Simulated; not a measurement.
**Cd: a listed cell, distorted in several ways**

A set of self-consistent runs on Cd under moves of single atoms, further strains and shifts, swapped elements, distortions that keep the symmetry, to map its energy surface near the listed cell.

Method: DFT PBEsol, scalar-relativistic, plane waves, PAW.

## 1. Starting point

Symmetry: P6_3/mmc, No. 194, hexagonal system. Conventional cell: a = 3.093 Å, b = 3.093 Å, c = 10.431 Å, α = 90.00°, β = 90.00°, γ = 120.00°. Around Cd (site symmetry -3m) lie 12 Cd at 3.09 to 3.16 Å. Around Cd (site symmetry -6m2) lie 12 Cd at 3.09 to 3.16 Å.

Structure file:

```
CELL_PARAMETERS angstrom
3.09307 0.00000 0.00000
-1.54653 2.67868 0.00000
0.00000 0.00000 10.43074
ATOMIC_POSITIONS crystal
Cd 0.00000 0.00000 0.00000
Cd 0.33333 0.66667 0.25000
Cd 0.00000 0.00000 0.50000
Cd 0.66667 0.33333 0.75000
```

The structure comes from the Materials Project (structure only).

## 2. One atom moved

What differs from the listed cell: atom 4 (Cd) moved by 0.04 Å.

The input, input.yaml:

```yaml
crystal:
  lattice:
    - [3.0930676374, 0.0, 0.0]
    - [-1.5465338187, 2.6786751496, 0.0]
    - [0.0, 0.0, 10.43073696]
  atoms:
    - { symbol: Cd, position: [0.0, 0.0, 0.0] }
    - { symbol: Cd, position: [0.33333333, 0.66666667, 0.25] }
    - { symbol: Cd, position: [0.0, 0.0, 0.5] }
    - { symbol: Cd, position: [0.6798413956, 0.3309216901, 0.7501994106] }
basis:
  ecutwfc: 420
kpoints:
  mp_grid: { grid: [15, 15, 4] }
hamiltonian:
  xc: pbesol
scf:
  occupations: { method: gaussian, width: 0.1 }
output:
  forces: true
  stress: true
  eigenvalues: true
```

On the command line:

```sh
$ dft run input.yaml --threads 1 --pin off --max-ram 1331MiB --backend cpu --events-out ev --progress --plain --runs-dir out
```

Output, cut to the lines that bear on the results:

```text
Warning: RAYON_NUM_THREADS=1 ignored (pool sized by the plan → 1); use --threads N
[...]
Pseudopotentials: kind: paw
Pseudopotential: Cd, paw, valence charge 20, recommended cutoff 420 eV (normal), Cd.paw
Functional definition: PBEsol
[...]
Crystal: 4 atoms, lattice volume = 86.422 Å³
Basis set: ecut = 420 eV, 1679 PW (Γ), exchange–correlation on 48×48×144 points (8 copies of the dense FFT grid, shifted against one another)
Bands: 48, of which v1, the nominal top of the filled ones, is band 40 counted from 1 (39 counted from 0)
Symmetry: 1 space group operations
Space group: P1 (ITA 1), of the structure as read, at distance tolerance 4.4e-5 Å
k-points: 451 of 900 (time reversal used)
[...]
SCF iter   1: F=—  HF=-32736.157373 eV  |F-HF|=—  |Δ(HF+E_count)|=         —  Δρ=5.70e-3  dr2=2.39e-2  ethr=1.77e-3  ⟨swp⟩=6.3  Hψ=73709  notcnv=0  defer=173
[...]
the mixing steps aren't corrected for partly filled atomic shells, since the memory limit or a GPU had no room for it. The iterations and, of several solutions, the one reached can differ
[...]
SCF iter   6: F=-32736.149927 eV  HF=-32736.149927 eV  |F-HF|=2.72e-8  |Δ(HF+E_count)|=   4.83e-7  Δρ=7.15e-6  dr2=5.02e-8  ethr=1.25e-10  ⟨swp⟩=7.3  Hψ=96737  notcnv=0
[...]
SCF converged after 6 iterations
Free energy (F): -32736.149927 eV
[...]
E sigma→0 (E₀):  -32736.144911 eV
Entropy (-TS):   -0.010033 eV (-2.508 meV/atom)
Fermi energy:    14.523053 eV
[...]
--- Forces (eV/Å), atoms counted from 1 ---
  atom   1  Cd     0.00818822    -0.00163857     0.00340413
  atom   2  Cd    -0.00343357     0.00052854    -0.00060641
  atom   3  Cd     0.00803469    -0.00160931     0.00185505
  atom   4  Cd    -0.01278829     0.00271936    -0.00465279
[...]
--- Stress (GPa, compression-positive) ---
       -1.856560       0.134531       0.000772
        0.134531      -1.818031      -0.000151
        0.000772      -0.000151      -1.677676
  P = ⅓ Tr σ = -1.7841 GPa (-17.841 kbar)
--- Band table (eV; the first three rows and the last of 451) ---
[...]
```

Wall time 3 min (1 thread of an x86-64 CPU, shared host); peak memory 1.3 GiB.

## 3. A distortion that keeps the symmetry

What differs from the listed cell: strain xx, yy, zz, yz, xz, xy = +3.2, +3.2, +0.2, +0.0, +0.0, +0.0 %.

The input, input.yaml:

```yaml
crystal:
  lattice:
    - [3.191736495, 0.0, 0.0]
    - [-1.5958682475, 2.7641248869, 0.0]
    - [0.0, 0.0, 10.4505553602]
  atoms:
    - { symbol: Cd, position: [0.0, 0.0, 0.0] }
    - { symbol: Cd, position: [0.33333333, 0.66666667, 0.25] }
    - { symbol: Cd, position: [0.0, 0.0, 0.5] }
    - { symbol: Cd, position: [0.66666667, 0.33333333, 0.75] }
basis:
  ecutwfc: 420
kpoints:
  mp_grid: { grid: [15, 15, 4] }
hamiltonian:
  xc: pbesol
scf:
  occupations: { method: gaussian, width: 0.1 }
output:
  forces: true
  stress: true
  eigenvalues: true
```

On the command line:

```sh
$ dft run input.yaml --threads 1 --pin off --max-ram 1331MiB --backend cpu --events-out ev --progress --plain --runs-dir out
```

Output, cut to the lines that bear on the results:

```text
Warning: RAYON_NUM_THREADS=1 ignored (pool sized by the plan → 1); use --threads N
[...]
Pseudopotentials: kind: paw
Pseudopotential: Cd, paw, valence charge 20, recommended cutoff 420 eV (normal), Cd.paw
Functional definition: PBEsol
[...]
Crystal: 4 atoms, lattice volume = 92.199 Å³
Basis set: ecut = 420 eV, 1823 PW (Γ), exchange–correlation on 48×48×144 points (8 copies of the dense FFT grid, shifted against one another)
Bands: 48, of which v1, the nominal top of the filled ones, is band 40 counted from 1 (39 counted from 0)
Symmetry: 24 space group operations
Space group: P63/mmc (ITA 194), of the structure as read, at distance tolerance 4.5e-5 Å
k-points: 81 of 900
[...]
SCF iter   1: F=—  HF=-32736.045775 eV  |F-HF|=—  |Δ(HF+E_count)|=         —  Δρ=5.41e-3  dr2=2.33e-2  ethr=1.77e-3  ⟨swp⟩=6.4  Hψ=13394  notcnv=0  defer=25
[...]
SCF iter   6: F=-32736.038501 eV  HF=-32736.038501 eV  |F-HF|=3.43e-8  |Δ(HF+E_count)|=   4.34e-7  Δρ=7.34e-6  dr2=6.14e-8  ethr=1.25e-10  ⟨swp⟩=7.2  Hψ=17437  notcnv=0
[...]
SCF converged after 6 iterations
Free energy (F): -32736.038501 eV
[...]
E sigma→0 (E₀):  -32736.035183 eV
Entropy (-TS):   -0.006636 eV (-1.659 meV/atom)
Fermi energy:    13.303002 eV
[...]
--- Forces (eV/Å), atoms counted from 1 ---
  atom   1  Cd     0.00000000     0.00000000    -0.00000000
  atom   2  Cd    -0.00000000    -0.00000000     0.00000000
  atom   3  Cd     0.00000000     0.00000000     0.00000000
  atom   4  Cd     0.00000000     0.00000000     0.00000000
[...]
--- Stress (GPa, compression-positive) ---
       -4.218530       0.000000       0.000000
        0.000000      -4.218530       0.000000
        0.000000       0.000000      -4.418620
  P = ⅓ Tr σ = -4.2852 GPa (-42.852 kbar)
--- Band table (eV; the first three rows and the last of 81) ---
[...]
```

Wall time 21 s (1 thread of an x86-64 CPU, shared host); peak memory 0.52 GiB.

## 4. A distortion that keeps the symmetry

What differs from the listed cell: strain xx, yy, zz, yz, xz, xy = -0.6, -0.6, -9.6, +0.0, +0.0, +0.0 %.

Edit input.yaml of step 3 so:

```diff
@@ -2,5 +2,5 @@
   lattice:
-    - [3.191736495, 0.0, 0.0]
-    - [-1.5958682475, 2.7641248869, 0.0]
-    - [0.0, 0.0, 10.4505553602]
+    - [3.0754062212, 0.0, 0.0]
+    - [-1.5377031106, 2.6633799145, 0.0]
+    - [0.0, 0.0, 9.4324111256]
   atoms:
```

On the command line:

```sh
$ dft run input.yaml --threads 1 --pin off --max-ram 1331MiB --backend cpu --events-out ev --progress --plain --runs-dir out
```

Output, cut to the lines that bear on the results:

```text
Warning: RAYON_NUM_THREADS=1 ignored (pool sized by the plan → 1); use --threads N
[...]
Pseudopotentials: kind: paw
Pseudopotential: Cd, paw, valence charge 20, recommended cutoff 420 eV (normal), Cd.paw
Functional definition: PBEsol
[...]
Crystal: 4 atoms, lattice volume = 77.261 Å³
Basis set: ecut = 420 eV, 1507 PW (Γ), exchange–correlation on 48×48×128 points (8 copies of the dense FFT grid, shifted against one another)
Bands: 48, of which v1, the nominal top of the filled ones, is band 40 counted from 1 (39 counted from 0)
Symmetry: 24 space group operations
Space group: P63/mmc (ITA 194), of the structure as read, at distance tolerance 4.3e-5 Å
k-points: 81 of 900
[...]
SCF iter   1: F=—  HF=-32736.075099 eV  |F-HF|=—  |Δ(HF+E_count)|=         —  Δρ=6.31e-3  dr2=2.79e-2  ethr=1.77e-3  ⟨swp⟩=6.4  Hψ=13254  notcnv=0  defer=25
[...]
SCF iter   6: F=-32736.066340 eV  HF=-32736.066340 eV  |F-HF|=4.46e-8  |Δ(HF+E_count)|=   4.25e-7  Δρ=1.06e-5  dr2=7.82e-8  ethr=1.25e-10  ⟨swp⟩=7.3  Hψ=17315  notcnv=0
[...]
SCF converged after 6 iterations
Free energy (F): -32736.066340 eV
[...]
E sigma→0 (E₀):  -32736.062840 eV
Entropy (-TS):   -0.006999 eV (-1.750 meV/atom)
Fermi energy:    16.841085 eV
[...]
--- Forces (eV/Å), atoms counted from 1 ---
  atom   1  Cd     0.00000000     0.00000000     0.00000000
  atom   2  Cd    -0.00000000     0.00000000     0.00000000
  atom   3  Cd     0.00000000     0.00000000     0.00000000
  atom   4  Cd     0.00000000    -0.00000000     0.00000000
[...]
--- Stress (GPa, compression-positive) ---
        5.219374      -0.000000       0.000000
       -0.000000       5.219374       0.000000
        0.000000       0.000000       6.740436
  P = ⅓ Tr σ = 5.7264 GPa (57.264 kbar)
--- Band table (eV; the first three rows and the last of 81) ---
[...]
```

Run time: 19 s. Hardware: 1 thread of an x86-64 CPU, shared host; peak memory 0.49 GiB.

## 5. One element swapped, cell strained: Cd → Zn, first probe

Against the listed cell: Zn takes all sites of Cd, and lengths are scaled by 0.908 as a first guess of the size; strain xx, yy, zz, yz, xz, xy = +2.0, +2.0, +2.0, +0.0, +0.0, +0.0 %.

The input, input.yaml:

```yaml
crystal:
  lattice:
    - [2.8670757435, 0.0, 0.0]
    - [-1.4335378718, 2.4829604285, 0.0]
    - [0.0, 0.0, 9.6686255948]
  atoms:
    - { symbol: Zn, position: [0.0, 0.0, 0.0] }
    - { symbol: Zn, position: [0.33333333, 0.66666667, 0.25] }
    - { symbol: Zn, position: [0.0, 0.0, 0.5] }
    - { symbol: Zn, position: [0.66666667, 0.33333333, 0.75] }
basis:
  ecutwfc: 420
kpoints:
  mp_grid: { grid: [9, 9, 2] }
hamiltonian:
  xc: pbesol
scf:
  occupations: { method: gaussian, width: 0.1 }
output:
  forces: true
  stress: true
  eigenvalues: true
```

On the command line:

```sh
$ dft run input.yaml --threads 1 --pin off --max-ram 1331MiB --backend cpu --events-out ev --progress --plain --runs-dir out
```

Output, cut to the lines that bear on the results:

```text
Warning: RAYON_NUM_THREADS=1 ignored (pool sized by the plan → 1); use --threads N
[...]
Pseudopotentials: kind: paw
Pseudopotential: Zn, paw, valence charge 12, recommended cutoff 420 eV (normal), Zn.paw
Functional definition: PBEsol
[...]
Crystal: 4 atoms, lattice volume = 68.829 Å³
Basis set: ecut = 420 eV, 1341 PW (Γ), exchange–correlation on 40×40×144 points (8 copies of the dense FFT grid, shifted against one another)
Bands: 29, of which v1, the nominal top of the filled ones, is band 24 counted from 1 (23 counted from 0)
Symmetry: 24 space group operations
Space group: P63/mmc (ITA 194), of the structure as read, at distance tolerance 4.1e-5 Å
k-points: 24 of 162
[...]
SCF iter   1: F=—  HF=-13123.027902 eV  |F-HF|=—  |Δ(HF+E_count)|=         —  Δρ=2.79e-3  dr2=1.97e-3  ethr=1.77e-3  ⟨swp⟩=6.5  Hψ=2983  notcnv=0
[...]
SCF iter   7: F=-13123.026688 eV  HF=-13123.026688 eV  |F-HF|=2.96e-8  |Δ(HF+E_count)|=   2.29e-7  Δρ=7.99e-6  dr2=3.02e-8  ethr=2.08e-10  ⟨swp⟩=5.5  Hψ=3554  notcnv=0
[...]
SCF converged after 7 iterations
Free energy (F): -13123.026688 eV
[...]
E sigma→0 (E₀):  -13123.021098 eV
Entropy (-TS):   -0.011181 eV (-2.795 meV/atom)
Fermi energy:    9.128562 eV
[...]
--- Forces (eV/Å), atoms counted from 1 ---
  atom   1  Zn    -0.00000000     0.00000000     0.00000000
  atom   2  Zn     0.00000000     0.00000000    -0.00000000
  atom   3  Zn    -0.00000000    -0.00000000    -0.00000000
  atom   4  Zn    -0.00000000    -0.00000000     0.00000000
[...]
--- Stress (GPa, compression-positive) ---
      -10.106452       0.000000       0.000000
        0.000000     -10.106452       0.000000
        0.000000       0.000000      -8.678327
  P = ⅓ Tr σ = -9.6304 GPa (-96.304 kbar)
--- Band table (eV; the first three rows and the last of 24) ---
  k-point 0: bands = ["-0.3228", "1.0049", "1.0084", "1.2357", "1.7705", "1.8253", "1.8253", "1.8269", "1.8269", "1.8805", "1.8805", "1.8862", "1.8862", "2.0351", "2.0393", "2.0784", "2.0784", "2.1781", "2.1781", "2.2134", "2.2134", "2.3210", "2.3210", "6.5082", "7.1344", "15.1145", [...]
[...]
```

Run time: 5.7 s. Hardware: 1 thread of an x86-64 CPU, shared host; peak memory 0.36 GiB.

## 6. One element swapped, cell strained: Cd → Zn

Edit input.yaml of step 5 so:

```diff
@@ -13,3 +13,3 @@
 kpoints:
-  mp_grid: { grid: [9, 9, 2] }
+  mp_grid: { grid: [18, 18, 6] }
 hamiltonian:
@@ -22 +22,2 @@
   eigenvalues: true
+  populations: true
```

On the command line:

```sh
$ dft run input.yaml --threads 1 --pin off --max-ram 1331MiB --backend cpu --events-out ev --progress --plain --runs-dir out
```

Output, cut to the lines that bear on the results:

```text
Warning: RAYON_NUM_THREADS=1 ignored (pool sized by the plan → 1); use --threads N
[...]
Pseudopotentials: kind: paw
Pseudopotential: Zn, paw, valence charge 12, recommended cutoff 420 eV (normal), Zn.paw
Functional definition: PBEsol
[...]
Crystal: 4 atoms, lattice volume = 68.829 Å³
Basis set: ecut = 420 eV, 1341 PW (Γ), exchange–correlation on 40×40×144 points (8 copies of the dense FFT grid, shifted against one another)
Bands: 29, of which v1, the nominal top of the filled ones, is band 24 counted from 1 (23 counted from 0)
Symmetry: 24 space group operations
Space group: P63/mmc (ITA 194), of the structure as read, at distance tolerance 4.1e-5 Å
k-points: 148 of 1944
[...]
SCF iter   1: F=—  HF=-13123.037933 eV  |F-HF|=—  |Δ(HF+E_count)|=         —  Δρ=2.63e-3  dr2=2.63e-3  ethr=1.77e-3  ⟨swp⟩=6.2  Hψ=18309  notcnv=0
[...]
SCF iter   7: F=-13123.035911 eV  HF=-13123.035911 eV  |F-HF|=8.32e-8  |Δ(HF+E_count)|=   2.60e-7  Δρ=1.05e-5  dr2=5.42e-8  ethr=2.08e-10  ⟨swp⟩=5.3  Hψ=22807  notcnv=0
[...]
SCF converged after 7 iterations
Free energy (F): -13123.035911 eV
[...]
E sigma→0 (E₀):  -13123.033389 eV
Entropy (-TS):   -0.005045 eV (-1.261 meV/atom)
Fermi energy:    9.135459 eV
[...]
--- Forces (eV/Å), atoms counted from 1 ---
  atom   1  Zn     0.00000000    -0.00000000     0.00000000
  atom   2  Zn     0.00000000    -0.00000000    -0.00000000
  atom   3  Zn     0.00000000     0.00000000     0.00000000
  atom   4  Zn    -0.00000000     0.00000000     0.00000000
[...]
--- Stress (GPa, compression-positive) ---
      -10.716662       0.000000       0.000000
        0.000000     -10.716662       0.000000
        0.000000       0.000000      -9.866628
  P = ⅓ Tr σ = -10.4333 GPa (-104.333 kbar)
--- Band table (eV; the first three rows and the last of 148) ---
[... band rows left out ...]
[...]
--- Löwdin populations: 4 sites ---
  site symbol       q [e]
     0     Zn     11.5041
     1     Zn     11.5152
     2     Zn     11.5041
     3     Zn     11.5152
  spilling = 0.040864 (of n_electrons = 48.000000)
```

Wall time 38 s (1 thread of an x86-64 CPU, shared host); peak memory 0.5 GiB.

By site:

```
atom  Löwdin electrons
 Zn1             11.50
 Zn2             11.52
 Zn3             11.50
 Zn4             11.52
```

The Löwdin counts miss 1.96 of the 48 electrons, which the atomic orbitals do not span, so they are no charges.

## 7. One element swapped, cell strained: Cd → Hg, first probe

What differs from the listed cell: Hg takes all sites of Cd, and lengths are scaled by 0.950 as a first guess of the size; strain xx, yy, zz, yz, xz, xy = -3.3, -3.3, -3.3, +0.0, +0.0, +0.0 %.

The input, input.yaml:

```yaml
crystal:
  lattice:
    - [2.8406825974, 0.0, 0.0]
    - [-1.4203412987, 2.4601032934, 0.0]
    - [0.0, 0.0, 9.5796201163]
  atoms:
    - { symbol: Hg, position: [0.0, 0.0, 0.0] }
    - { symbol: Hg, position: [0.33333333, 0.66666667, 0.25] }
    - { symbol: Hg, position: [0.0, 0.0, 0.5] }
    - { symbol: Hg, position: [0.66666667, 0.33333333, 0.75] }
basis:
  ecutwfc: 420
kpoints:
  mp_grid: { grid: [9, 9, 2] }
hamiltonian:
  xc: pbesol
scf:
  occupations: { method: gaussian, width: 0.1 }
output:
  forces: true
  stress: true
  eigenvalues: true
```

On the command line:

```sh
$ dft run input.yaml --threads 1 --pin off --max-ram 1331MiB --backend cpu --events-out ev --progress --plain --runs-dir out
```

Output, cut to the lines that bear on the results:

```text
[...]
SCF converged after 6 iterations
Free energy (F): -54669.773096 eV
[...]
E sigma→0 (E₀):  -54669.766645 eV
Entropy (-TS):   -0.012903 eV (-3.226 meV/atom)
Fermi energy:    23.499054 eV
[...]
--- Forces (eV/Å), atoms counted from 1 ---
  atom   1  Hg     0.00000000     0.00000000    -0.00000000
  atom   2  Hg    -0.00000000    -0.00000000     0.00000000
  atom   3  Hg    -0.00000000     0.00000000     0.00000000
  atom   4  Hg    -0.00000000     0.00000000     0.00000000
[...]
--- Stress (GPa, compression-positive) ---
       42.170215      -0.000000       0.000000
        0.000000      42.170215       0.000000
        0.000000       0.000000      41.047723
  P = ⅓ Tr σ = 41.7961 GPa (417.961 kbar)
--- Band table (eV; the first three rows and the last of 24) ---
[...]
```

Wall time 5.4 s (1 thread of an x86-64 CPU, shared host); peak memory 0.37 GiB.

## 8. Substitution of an element, cell strained: Cd → Hg

Edit input.yaml of step 7 so:

```diff
@@ -13,3 +13,3 @@
 kpoints:
-  mp_grid: { grid: [9, 9, 2] }
+  mp_grid: { grid: [18, 18, 6] }
 hamiltonian:
```

On the command line:

```sh
$ dft run input.yaml --threads 1 --pin off --max-ram 1331MiB --backend cpu --events-out ev --progress --plain --runs-dir out
```

Output, cut to the lines that bear on the results:

```text
Warning: RAYON_NUM_THREADS=1 ignored (pool sized by the plan → 1); use --threads N
[...]
Pseudopotentials: kind: paw
Pseudopotential: Hg, paw, valence charge 20, recommended cutoff 420 eV (normal), Hg.paw
Functional definition: PBEsol
[...]
Crystal: 4 atoms, lattice volume = 66.946 Å³
Basis set: ecut = 420 eV, 1305 PW (Γ), exchange–correlation on 40×40×144 points (8 copies of the dense FFT grid, shifted against one another)
Bands: 48, of which v1, the nominal top of the filled ones, is band 40 counted from 1 (39 counted from 0)
Symmetry: 24 space group operations
Space group: P63/mmc (ITA 194), of the structure as read, at distance tolerance 4.1e-5 Å
k-points: 148 of 1944
[...]
SCF iter   1: F=—  HF=-54669.718757 eV  |F-HF|=—  |Δ(HF+E_count)|=         —  Δρ=4.37e-3  dr2=9.10e-3  ethr=1.77e-3  ⟨swp⟩=6.7  Hψ=24554  notcnv=0  defer=92
[...]
SCF iter   6: F=-54669.717914 eV  HF=-54669.717914 eV  |F-HF|=1.77e-8  |Δ(HF+E_count)|=   2.54e-7  Δρ=5.49e-6  dr2=2.77e-8  ethr=1.25e-10  ⟨swp⟩=7.2  Hψ=30425  notcnv=0
[...]
SCF converged after 6 iterations
Free energy (F): -54669.717914 eV
[...]
E sigma→0 (E₀):  -54669.713991 eV
Entropy (-TS):   -0.007847 eV (-1.962 meV/atom)
Fermi energy:    23.551335 eV
[...]
--- Forces (eV/Å), atoms counted from 1 ---
  atom   1  Hg    -0.00000000     0.00000000     0.00000000
  atom   2  Hg     0.00000000    -0.00000000     0.00000000
  atom   3  Hg    -0.00000000     0.00000000     0.00000000
  atom   4  Hg     0.00000000     0.00000000     0.00000000
[...]
--- Stress (GPa, compression-positive) ---
       41.475654       0.000000       0.000000
       -0.000000      41.475654       0.000000
        0.000000       0.000000      41.675463
  P = ⅓ Tr σ = 41.5423 GPa (415.423 kbar)
--- Band table (eV; the first three rows and the last of 148) ---
[...]
```

Run time: 31 s. Hardware: 1 thread of an x86-64 CPU, shared host; peak memory 0.57 GiB.

## 9. Results

```
step                                                case  energy (meV/atom)  pressure (GPa)  largest force (eV/Å)  gap on the mesh (eV)
   2                                      one atom moved               +0.0            -1.8                  0.01                  0.00
   3                a distortion that keeps the symmetry              +27.4            -4.3                  0.00                  0.00
   4                a distortion that keeps the symmetry              +20.5             5.7                  0.00                  0.00
   6         one element swapped, cell strained: Cd → Zn                n/a           -10.4                  0.00                  0.00
   8  substitution of an element, cell strained: Cd → Hg                n/a            41.5                  0.00                  0.00
```

Energies are counted from step 2, with the smearing taken to zero. Other atoms or functionals have another zero of energy (n/a). A gap of 0.00 means none on the mesh at this level.

The distorted cells of the listed formula and level show no gap on the mesh. The runs treat Hg without spin-orbit coupling.
